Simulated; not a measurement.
**ScCuO2: relaxation and properties**

This session takes ScCuO2 and sets out to find the equilibrium cell, compute bands, density of states and charges and locate the band edges and the effective masses.

Computed with an electronic-structure code (DFT PBE+U, scalar-relativistic, plane waves, PAW, unless a step's input says otherwise).

## 1. The starting structure

Symmetry: P6_3/mmc, No. 194, hexagonal system. Conventional cell: a = 3.215 Å, b = 3.215 Å, c = 11.386 Å, α = 90.00°, β = 90.00°, γ = 120.00°. Sc (site symmetry -3m) has 6 O at 2.12 Å as nearest neighbours. Cu (site symmetry -6m2) is surrounded by 2 O at 1.83 Å. Around O (site symmetry 3m) lie 1 Cu at 1.83 Å and 3 Sc at 2.12 Å.

Structure file:

```
Sc Cu O
1.0
     3.21460    0.00000    0.00000
    -1.60730    2.78393    0.00000
     0.00000    0.00000   11.38570
Sc Cu O
2 2 4
Direct
  0.00000 0.00000 0.50000
  0.00000 0.00000 0.00000
  0.33333 0.66667 0.25000
  0.66667 0.33333 0.75000
  0.33333 0.66667 0.08928
  0.66667 0.33333 0.58928
  0.33333 0.66667 0.41072
  0.66667 0.33333 0.91072
```

Source of the structure: the Crystallography Open Database.

## 2. A first look at the start

Input file input.yaml:

```yaml
crystal:
  lattice:
    - [3.2146, 0.0, 0.0]
    - [-1.6073, 2.783925263, 0.0]
    - [0.0, 0.0, 11.3857]
  atoms:
    - { symbol: Sc, position: [0.0, 0.0, 0.5] }
    - { symbol: Sc, position: [0.0, 0.0, 0.0] }
    - { symbol: Cu, position: [0.3333333333, 0.6666666667, 0.25], spin: 1.0 }
    - { symbol: Cu, position: [0.6666666667, 0.3333333333, 0.75], spin: 1.0 }
    - { symbol: O, position: [0.3333333333, 0.6666666667, 0.08928] }
    - { symbol: O, position: [0.6666666667, 0.3333333333, 0.58928] }
    - { symbol: O, position: [0.3333333333, 0.6666666667, 0.41072] }
    - { symbol: O, position: [0.6666666667, 0.3333333333, 0.91072] }
basis:
  ecutwfc: 420
kpoints:
  mp_grid: { grid: [6, 6, 2] }
hamiltonian:
  xc: pbe
  hubbard: { sites: [{ species: Cu, l: d, u_eff: 4.0 }] }
scf:
  occupations: { method: gaussian, width: 0.1 }
  lower_state_search: "off"
output:
  forces: true
  stress: true
  eigenvalues: true
  populations: true
magnetization:
  spin_polarized: true
```

Command:

```console
> dft run input.yaml --threads 4 --pin off --max-ram 10240MiB --backend cpu --events-out ev --progress --plain --runs-dir out
```

The log of the run (excerpt; [...] marks lines left out):

```text
[...]
SCF converged after 16 iterations
Magnetization: 0.0000 μB (42.0000 up, 42.0000 down)
Absolute magnetization: 0.0000 μB (∫|ρ↑−ρ↓|, with the PAW one-centre terms)
Spin contamination: 0.0000 ħ² per cell (⟨S²⟩ above its minimum at these occupations)
[...]
Free energy (F): -19799.654503 eV
[...]
E sigma→0 (E₀):  -19799.654503 eV
Fermi energy:    10.317793 eV
[...]
--- Forces (eV/Å), atoms counted from 1 ---
  atom   1  Sc     0.00000000    -0.00000000     0.00000000
  atom   2  Sc     0.00000000     0.00000000    -0.00000000
  atom   3  Cu     0.00000000     0.00000000    -0.00000000
  atom   4  Cu     0.00000000    -0.00000000     0.00000000
[...]
  atom   7  O      0.00000000     0.00000000     0.28858327
  atom   8  O     -0.00000000    -0.00000000     0.28858327
[...]
--- Stress (GPa, compression-positive) ---
        2.741283       0.000000       0.000000
        0.000000       2.741283       0.000000
        0.000000       0.000000       6.919895
  P = ⅓ Tr σ = 4.1342 GPa (41.342 kbar)
--- Band table (eV; the first three rows and the last of 28) ---
[...]
Occupation matrices written to <dir>
--- Löwdin populations: 8 sites ---
  site symbol       q [e]    m [muB]
     0     Sc      9.8543    -0.0000
     1     Sc      9.8543    -0.0000
     2     Cu     18.4278    -0.0000
     3     Cu     18.4278    -0.0000
     4      O      6.7940     0.0000
     5      O      6.7940     0.0000
     6      O      6.7940     0.0000
     7      O      6.7940     0.0000
  spilling = 0.003095 (of n_electrons = 84.000000)
```

Wall time 2.9 s (4 threads of an x86-64 CPU, shared host); peak memory 0.64 GiB.

Site by site:

| atom | Löwdin electrons |
| --- | --- |
| Sc1 | 9.85 |
| Sc2 | 9.85 |
| Cu3 | 18.43 |
| Cu4 | 18.43 |
| O5 | 6.79 |
| O6 | 6.79 |
| O7 | 6.79 |
| O8 | 6.79 |

The Löwdin counts miss 0.26 of the 84 electrons, which the atomic orbitals do not span, so they are no charges.

From the probe: pressure 4.1 GPa, largest force 0.29 eV/Å, gap on this mesh 2.99 eV. The gap decides the next run's mesh: 9×9×2 points and a smearing of 0.02 eV.

(Part 1 of 4 ends here.)
